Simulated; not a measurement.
# C2H6AlClO: one molecule under many settings

Aim: run C2H6AlClO under a spread of inputs, and see what each costs and gives.

Method: the settings change from run to run; program: unnamed code, Gaussian basis.

## (1) The molecule

An earlier PBE0-D4 in a triple-zeta def2 set relaxation fixed the geometry.

SMILES `C[O][Al]([CH3])[Cl]`, 11 atoms, charge 0, spin multiplicity 1.

Atoms are counted from 1 here; the program's logs count them from 0.

Bond lengths: C1–O2 1.399 Å, C1–H6 1.096 Å, C1–H7 1.095 Å, C1–H8 1.095 Å, O2–Al3 1.678 Å, Al3–C4 1.930 Å, Al3–Cl5 2.105 Å, C4–H9 1.094 Å, C4–H10 1.093 Å, C4–H11 1.092 Å. Angles: O2–C1–H6 112.4°, O2–C1–H7 109.9°, O2–C1–H8 109.9°, H6–C1–H7 108.3°, H6–C1–H8 108.3°, H7–C1–H8 108.0°, C1–O2–Al3 135.5°, O2–Al3–C4 121.3°, O2–Al3–Cl5 117.2°, C4–Al3–Cl5 121.5°, Al3–C4–H9 110.8°, Al3–C4–H10 110.8°, Al3–C4–H11 111.4°, H9–C4–H10 106.9°, H9–C4–H11 108.4°, H10–C4–H11 108.5°.

Coordinates:

```
C    -1.7726    1.3740   -0.1084
O    -0.8931    0.3385    0.2256
Al    0.6450   -0.1286   -0.2556
C     1.5043   -1.6808    0.5029
Cl    1.5942    1.0503   -1.7187
H    -1.3586    2.0430   -0.8716
H    -2.0033    1.9694    0.7807
H    -2.7110    0.9586   -0.4893
H     2.4362   -1.4026    1.0029
H     1.7657   -2.4009   -0.2774
H     0.8586   -2.1778    1.2295
```

## (2) HSE06/6-31G

Options: atoms shaken by 0.15 Å, D3(BJ) with three-body dispersion.

The input, in.yaml:

```yaml
crystal:
  periodic: [false, false, false]
  atoms:
    - {symbol: C, position_ang: [-1.720780, 1.123070, -0.184282]}
    - {symbol: O, position_ang: [-0.838095, 0.396136, 0.194875]}
    - {symbol: Al, position_ang: [0.594080, -0.161636, -0.152499]}
    - {symbol: C, position_ang: [1.686025, -1.626125, 0.431086]}
    - {symbol: Cl, position_ang: [1.499116, 1.149596, -1.728648]}
    - {symbol: H, position_ang: [-1.497897, 1.805767, -0.968515]}
    - {symbol: H, position_ang: [-1.873985, 2.028875, 0.868848]}
    - {symbol: H, position_ang: [-2.491611, 0.754004, -0.720143]}
    - {symbol: H, position_ang: [2.422083, -1.268693, 0.735230]}
    - {symbol: H, position_ang: [1.725660, -2.492923, -0.225651]}
    - {symbol: H, position_ang: [0.918777, -2.188484, 1.265009]}
basis:
  gaussian: {orbitals: 6-31G}
hamiltonian: {xc: {name: HSE06}, dispersion: d3bjatm}
```

The run is started by

```console
$ dft run in.yaml --threads 4 --pin off --events-out ev --progress --plain --max-ram 10444MiB
```

Standard output:

```text
Functional definition: HSE06
  name "HSE06"
  cite "Heyd, Scuseria & Ernzerhof, J. Chem. Phys. 118, 8207 (2003) doi:10.1063/1.1564060"
  cite "Krukau, Vydrov, Izmaylov & Scuseria, J. Chem. Phys. 125, 224106 (2006) doi:10.1063/1.2404663"
  cite "Heyd & Scuseria, J. Chem. Phys. 120, 7274 (2004) doi:10.1063/1.1668634"
  cite "Ernzerhof & Perdew, J. Chem. Phys. 109, 3313 (1998) doi:10.1063/1.476928"
  cite "Perdew, Burke & Ernzerhof, Phys. Rev. Lett. 77, 3865 (1996) doi:10.1103/PhysRevLett.77.3865"
  parent pbe
  parameter a = 0.25
  parameter omega = 0.11/bohr
  # The whole range is PBE's own exchange, as in plane waves. The composition of these papers is wPBEh.
  exchange = pbe_x - a*pbe_x_sr(omega) + a*exact_x_sr(omega)
  correlation = pbe_c
801 factors; integrals over basis functions are off by at most 2.0e-4 eV
123 factors; integrals over basis functions are off by at most 3.7e-7 eV
mean field evaluation 1: about -23310.3312 eV, gradient 6.9e1 eV
mean field evaluation 2: about -23295.3514 eV, gradient 1.1e2 eV
mean field evaluation 4: about -23320.7965 eV, gradient 4.8e0 eV
mean field evaluation 8: about -23321.0637 eV, gradient 2.9e-1 eV
mean field evaluation 16: about -23321.0639 eV, gradient 8.8e-6 eV
mean field -23321.06393060 eV, -857.0332918646 hartree, gradient 9.3e-6 eV, S^2 0.000000; 0 other end points of the search recorded, 0 dependent functions left out
reference -23321.06397174 eV, -857.0332933764 hartree; 28, 28 occupied and 37, 37 virtual orbitals, 801 factors
Total energy: -23321.22158038 eV, -857.0390853874 hartree
```

Wall time 1.6 s (4 threads of Arm Neoverse N1, shared host).

## (3) CAM-B3LYP/6-31G*

The input, in.yaml:

```yaml
crystal:
  periodic: [false, false, false]
  atoms:
    - {symbol: C, position_ang: [-1.772603, 1.374032, -0.108423]}
    - {symbol: O, position_ang: [-0.893072, 0.338511, 0.225557]}
    - {symbol: Al, position_ang: [0.644964, -0.128638, -0.255646]}
    - {symbol: C, position_ang: [1.504251, -1.680846, 0.502894]}
    - {symbol: Cl, position_ang: [1.594248, 1.050260, -1.718658]}
    - {symbol: H, position_ang: [-1.358554, 2.042975, -0.871588]}
    - {symbol: H, position_ang: [-2.003290, 1.969439, 0.780691]}
    - {symbol: H, position_ang: [-2.711009, 0.958599, -0.489264]}
    - {symbol: H, position_ang: [2.436154, -1.402624, 1.002928]}
    - {symbol: H, position_ang: [1.765687, -2.400891, -0.277385]}
    - {symbol: H, position_ang: [0.858622, -2.177816, 1.229494]}
basis:
  gaussian: {orbitals: "6-31G*"}
hamiltonian: {xc: {name: CAM-B3LYP}}
```

Launched as before.

Standard output, cut to the lines that bear on the results:

```text
Functional definition: CAM-B3LYP
  name "CAM-B3LYP"
  cite "Yanai, Tew & Handy, Chem. Phys. Lett. 393, 51 (2004) doi:10.1016/j.cplett.2004.06.011"
  cite "Iikura, Tsuneda, Yanai & Hirao, J. Chem. Phys. 115, 3540 (2001) doi:10.1063/1.1383587"
  cite "Becke, Phys. Rev. A 38, 3098 (1988) doi:10.1103/PhysRevA.38.3098"
  cite "Lee, Yang & Parr, Phys. Rev. B 37, 785 (1988) doi:10.1103/PhysRevB.37.785"
  cite "Vosko, Wilk & Nusair, Can. J. Phys. 58, 1200 (1980) doi:10.1139/p80-159"
[...]
  # Exact exchange under (alpha + beta erf(omega r))/r, Becke's under what is left of 1/r.
[...]
934 factors; integrals over basis functions are off by at most 5.2e-4 eV
312 factors; integrals over basis functions are off by at most 5.7e-6 eV
[...]
mean field -23339.44804204 eV, -857.7088954990 hartree, gradient 2.6e-5 eV, S^2 0.000000; 0 other end points of the search recorded, 0 dependent functions left out
reference -23339.44816775 eV, -857.7089001186 hartree; 28, 28 occupied and 67, 67 virtual orbitals, 934 factors
Total energy: -23339.44816775 eV, -857.7089001186 hartree
```

Wall time 1.9 s (4 threads of Arm Neoverse N1, shared host).

## (4) B3LYP/def2-SVP

This run has D4 dispersion.

Changes to in.yaml since step 3:

```diff
@@ -15,3 +15,4 @@
 basis:
-  gaussian: {orbitals: "6-31G*"}
-hamiltonian: {xc: {name: CAM-B3LYP}}
+  gaussian: {orbitals: def2-SVP}
+hamiltonian: {xc: {name: B3LYP}, dispersion: d4}
+output: {forces: true}
```

The command is unchanged.

Standard output, cut to the lines that bear on the results:

```text
Functional definition: B3LYP
  name "B3LYP"
  cite "Stephens, Devlin, Chabalowski & Frisch, J. Phys. Chem. 98, 11623 (1994) doi:10.1021/j100096a001"
  cite "Becke, Phys. Rev. A 38, 3098 (1988) doi:10.1103/PhysRevA.38.3098"
  cite "Lee, Yang & Parr, Phys. Rev. B 37, 785 (1988) doi:10.1103/PhysRevB.37.785"
  cite "Vosko, Wilk & Nusair, Can. J. Phys. 58, 1200 (1980) doi:10.1139/p80-159"
[...]
1051 factors; integrals over basis functions are off by at most 1.2e-3 eV
[...]
mean field -23333.79616978 eV, -857.5011930244 hartree, gradient 2.7e-5 eV, S^2 0.000000; 0 other end points of the search recorded, 0 dependent functions left out
[...]
reference -23333.79642999 eV, -857.5012025868 hartree; 28, 28 occupied and 80, 80 virtual orbitals, 1051 factors
Total energy: -23334.13498026 eV, -857.5136440798 hartree
Atom 0 at    -1.772603     1.374032    -0.108423 Å, force     0.109319    -0.208811     0.104750 eV/Å
Atom 1 at    -0.893072     0.338511     0.225557 Å, force    -0.284708     0.064030     0.107016 eV/Å
Atom 2 at     0.644964    -0.128638    -0.255646 Å, force     0.373671    -0.253844    -0.005155 eV/Å
Atom 3 at     1.504251    -1.680846     0.502894 Å, force    -0.115236     0.187565    -0.086496 eV/Å
Atom 4 at     1.594248     1.050260    -1.718658 Å, force     0.095245     0.137712    -0.162080 eV/Å
Atom 5 at    -1.358554     2.042975    -0.871588 Å, force     0.091436     0.219803    -0.225807 eV/Å
Atom 6 at    -2.003290     1.969439     0.780691 Å, force    -0.114951     0.213722     0.242802 eV/Å
Atom 7 at    -2.711009     0.958599    -0.489264 Å, force    -0.314948    -0.071883    -0.116192 eV/Å
Atom 8 at     2.436154    -1.402624     1.002928 Å, force     0.271182     0.079578     0.149546 eV/Å
Atom 9 at     1.765687    -2.400891    -0.277385 Å, force     0.074469    -0.214173    -0.225686 eV/Å
Atom 10 at     0.858622    -2.177816     1.229494 Å, force    -0.185479    -0.153700     0.217302 eV/Å
Dipole moment:    -0.115429    -0.090244     0.136385 e Å
```

Run time: 2.2 s. Hardware: 4 threads of Arm Neoverse N1, shared host.

Largest force 0.452 eV/Å, dipole 0.96 D.

## (5) revPBE0/def2-TZVPD

Options: charge -1, multiplicity 2, restricted open-shell orbitals, atoms shaken by 0.08 Å, relativity set to scalar, the search for lower states set to full.

The input, in.yaml:

```yaml
crystal:
  periodic: [false, false, false]
  atoms:
    - {symbol: C, position_ang: [-1.754583, 1.453352, -0.088729]}
    - {symbol: O, position_ang: [-1.067772, 0.389781, 0.375017]}
    - {symbol: Al, position_ang: [0.562268, -0.085591, -0.251242]}
    - {symbol: C, position_ang: [1.471935, -1.640299, 0.481529]}
    - {symbol: Cl, position_ang: [1.557490, 1.099022, -1.693517]}
    - {symbol: H, position_ang: [-1.430409, 2.046409, -0.818444]}
    - {symbol: H, position_ang: [-2.065710, 2.020998, 0.863374]}
    - {symbol: H, position_ang: [-2.775445, 0.903857, -0.424670]}
    - {symbol: H, position_ang: [2.370312, -1.364058, 1.009947]}
    - {symbol: H, position_ang: [1.613022, -2.469922, -0.284988]}
    - {symbol: H, position_ang: [0.935507, -2.229426, 1.282406]}
basis:
  gaussian: {orbitals: def2-TZVPD}
total_charge: -1
magnetization: {spin_polarized: false, initial_magnetization: 1}
hamiltonian: {xc: {name: revPBE0}, pseudopotentials: {relativity: scalar}}
scf: {lower_state_search: full}
output: {forces: true}
```

The command is unchanged.

Standard output, cut to the lines that bear on the results:

```text
Functional definition: revPBE0
  name "revPBE0"
  cite "Zhang & Yang, Phys. Rev. Lett. 80, 890 (1998) doi:10.1103/PhysRevLett.80.890"
  cite "Adamo & Barone, J. Chem. Phys. 110, 6158 (1999) doi:10.1063/1.478522"
  cite "Perdew, Burke & Ernzerhof, Phys. Rev. Lett. 77, 3865 (1996) doi:10.1103/PhysRevLett.77.3865"
[...]
1440 factors; their error is unknown
[...]
mean field -23384.61048635 eV, -859.3685847149 hartree, gradient 1.9e-5 eV, S^2 0.750000; 16 other end points of the search recorded, 0 dependent functions left out
[...]
reference -23384.61054388 eV, -859.3685868294 hartree; 29, 28 occupied and 228, 229 virtual orbitals, 1440 factors
Total energy: -23384.61054388 eV, -859.3685868294 hartree
Relativity: scalar
Atom 0 at    -1.754583     1.453352    -0.088729 Å, force    -6.293211    -2.911005     4.415861 eV/Å
Atom 1 at    -1.067772     0.389781     0.375017 Å, force     4.084775    -1.579002    -0.262669 eV/Å
Atom 2 at     0.562268    -0.085591    -0.251242 Å, force    -1.996065    -0.596599     0.384606 eV/Å
Atom 3 at     1.471935    -1.640299     0.481529 Å, force    -0.985330    -2.036392     0.470935 eV/Å
Atom 4 at     1.557490     1.099022    -1.693517 Å, force     0.341826     0.512469    -0.230641 eV/Å
Atom 5 at    -1.430409     2.046409    -0.818444 Å, force     1.900385     2.409597    -3.117125 eV/Å
Atom 6 at    -2.065710     2.020998     0.863374 Å, force     0.247206     0.142391    -1.498502 eV/Å
Atom 7 at    -2.775445     0.903857    -0.424670 Å, force     1.442234     1.885696     0.066028 eV/Å
Atom 8 at     2.370312    -1.364058     1.009947 Å, force     1.045467     0.113329    -0.172007 eV/Å
Atom 9 at     1.613022    -2.469922    -0.284988 Å, force     0.372387     1.226875     0.495715 eV/Å
Atom 10 at     0.935507    -2.229426     1.282406 Å, force    -0.159673     0.832642    -0.552202 eV/Å
Dipole moment:    -0.168503     0.409168     0.228879 e Å
```

Run time: 92 s. Hardware: 4 threads of Arm Neoverse N1, shared host; peak memory 1.1 GiB.

Largest force 8.221 eV/Å.

## (6) revPBE/aug-cc-pVDZ

This run has atoms shaken by 0.03 Å, D3(BJ) dispersion, high accuracy.

The input, in.yaml:

```yaml
crystal:
  periodic: [false, false, false]
  atoms:
    - {symbol: C, position_ang: [-1.770809, 1.390682, -0.103370]}
    - {symbol: O, position_ang: [-0.864911, 0.319951, 0.228872]}
    - {symbol: Al, position_ang: [0.641699, -0.143052, -0.242748]}
    - {symbol: C, position_ang: [1.532227, -1.666788, 0.553951]}
    - {symbol: Cl, position_ang: [1.624168, 1.046933, -1.657975]}
    - {symbol: H, position_ang: [-1.410274, 1.995647, -0.863478]}
    - {symbol: H, position_ang: [-2.033924, 1.967533, 0.752041]}
    - {symbol: H, position_ang: [-2.729009, 0.917816, -0.507350]}
    - {symbol: H, position_ang: [2.502491, -1.403164, 0.954018]}
    - {symbol: H, position_ang: [1.716874, -2.380017, -0.309510]}
    - {symbol: H, position_ang: [0.842209, -2.161964, 1.230872]}
basis:
  gaussian: {orbitals: aug-cc-pVDZ}
hamiltonian: {xc: {name: revPBE}, dispersion: d3bj}
accuracy: high
output: {forces: true}
```

The command is unchanged.

Standard output, cut to the lines that bear on the results:

```text
Functional definition: revPBE
  name "revPBE"
  cite "Zhang & Yang, Phys. Rev. Lett. 80, 890 (1998) doi:10.1103/PhysRevLett.80.890"
  cite "Perdew, Burke & Ernzerhof, Phys. Rev. Lett. 77, 3865 (1996) doi:10.1103/PhysRevLett.77.3865"
[...]
3519 factors; integrals over basis functions are off by at most 4.1e-9 eV
[...]
mean field -23336.91580025 eV, -857.6158373294 hartree, gradient 8.9e-8 eV, S^2 0.000000; 0 other end points of the search recorded, 0 dependent functions left out
[...]
reference -23336.91581249 eV, -857.6158377795 hartree; 28, 28 occupied and 149, 149 virtual orbitals, 3519 factors
Total energy: -23337.41702284 eV, -857.6342569200 hartree
Atom 0 at    -1.770809     1.390682    -0.103370 Å, force    -1.419134    -3.258099     0.103372 eV/Å
Atom 1 at    -0.864911     0.319951     0.228872 Å, force    -2.601980     1.128654     0.803432 eV/Å
Atom 2 at     0.641699    -0.143052    -0.242748 Å, force     1.747757    -0.746785    -0.028962 eV/Å
Atom 3 at     1.532227    -1.666788     0.553951 Å, force    -0.381266    -0.566521    -1.723365 eV/Å
Atom 4 at     1.624168     1.046933    -1.657975 Å, force     0.495607     0.603088    -0.789781 eV/Å
Atom 5 at    -1.410274     1.995647    -0.863478 Å, force     1.170228     1.661955    -1.887894 eV/Å
Atom 6 at    -2.033924     1.967533     0.752041 Å, force    -0.159926     0.698353     1.288838 eV/Å
Atom 7 at    -2.729009     0.917816    -0.507350 Å, force     0.670550     0.371091     0.410414 eV/Å
Atom 8 at     2.502491    -1.403164     0.954018 Å, force     0.558478     0.051414     0.561303 eV/Å
Atom 9 at     1.716874    -2.380017    -0.309510 Å, force    -0.014007     0.345605     0.582335 eV/Å
Atom 10 at     0.842209    -2.161964     1.230872 Å, force    -0.066307    -0.288754     0.680307 eV/Å
Dipole moment:    -0.180792    -0.103429     0.137574 e Å
```

Wall time 17 s (4 threads of Arm Neoverse N1, shared host); peak memory 0.87 GiB.

Largest force 3.555 eV/Å, dipole 1.20 D.

[end of part 1 of 2]
